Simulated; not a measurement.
# ZrS (triplet): inputs that go wrong

2 inputs are run for ZrS (triplet) as typed; the log has to tell whether the result can be used and what must change.

Program: an electronic-structure code, Gaussian basis. Level of theory: the settings change from run to run. These are calculated values, not measurements.

23 further runs of the same task are left out: 10 for a known fault of the program, 4 that didn't finish, 9 set aside as unsound or not needed. Runs told in other sessions of the task aren't counted.

### 1 What is computed

The geometry is a PBE0/def2-TZVP stationary point (not a proven minimum). No spin-orbit coupling is included. Elements past krypton take def2 core potentials.

2 atoms, charge 0, spin multiplicity 3.

Atoms are counted from 1 here; the program's logs count them from 0.

Bond lengths: Zr1–S2 2.183 Å.

### 2 Try 1

Contents of in.yaml:

```yaml
crystal:
  periodic: [false, false, false]
  atoms:
    - {symbol: Zr, position_ang: [0.000000, 0.000000, 0.000000]}
    - {symbol: S, position_ang: [0.000000, 0.000000, 2.182917]}
basis:
  gaussian: {orbitals: def2-SVP}
magnetization: {spin_polarized: false, initial_magnetization: 2}
correlation: {method: ccsd_t, frozen_orbitals: {Zr: 20}}
scf: {lower_state_search: off}
output: {forces: true}
```

The run is started by

```
dft run in.yaml --threads 1 --pin off --events-out ev --progress --plain --max-ram 2393MiB
```

The log of the run:

```text
Functional definition: HF
  name "HF"
  cite "Fock, Z. Phys. 61, 126 (1930) doi:10.1007/BF01340294"
  parent pbe
  exchange = exact_x
  correlation = 0
these checks for a lower state are left out or cut short: starts, cluster_reference, orbital_swaps, neighbouring_geometries, increment
Error: "frozen_orbitals" has no count for S
```

Wall time 0.06 s (1 thread of Arm Neoverse V1, shared host).

Diagnosis: The run was refused. The frozen-orbital counts are incomplete or too large. Cure: leave frozen_orbitals out, or give each element a count that its core has.

### 3 Try 2

Contents of in.yaml:

```yaml
crystal:
  periodic: [false, false, false]
  atoms:
    - {symbol: Zr, position_ang: [0.000000, 0.000000, 0.000000]}
    - {symbol: S, position_ang: [0.000000, 0.000000, 2.182917]}
basis:
  gaussian: {orbitals: def2-SVP}
magnetization: {spin_polarized: false, initial_magnetization: 3}
correlation: {method: ccsd, electrons: all, diis_vectors: 1}
accuracy: high
output: {forces: true}
```

Same command.

The log of the run:

```text
Error: a molecule whose nuclei and cores have a total charge of 28 cannot have a net charge of 0 together with 3 unpaired electrons
```

Run time: 0.03 s. Hardware: 1 thread of Arm Neoverse V1, shared host.

What is wrong: The run was refused. The number of unpaired electrons doesn't fit the electron count. Fix: make charge and initial_magnetization agree.

### 4 Summary

```csv
try,level,ended,cause,time
1,CCSD(T) on ROHF/def2-SVP,refused,the frozen-orbital counts are incomplete or too large,0.06 s
2,CCSD on ROHF/def2-SVP,refused,the number of unpaired electrons doesn't fit the electron count,0.03 s
```

2 refused.
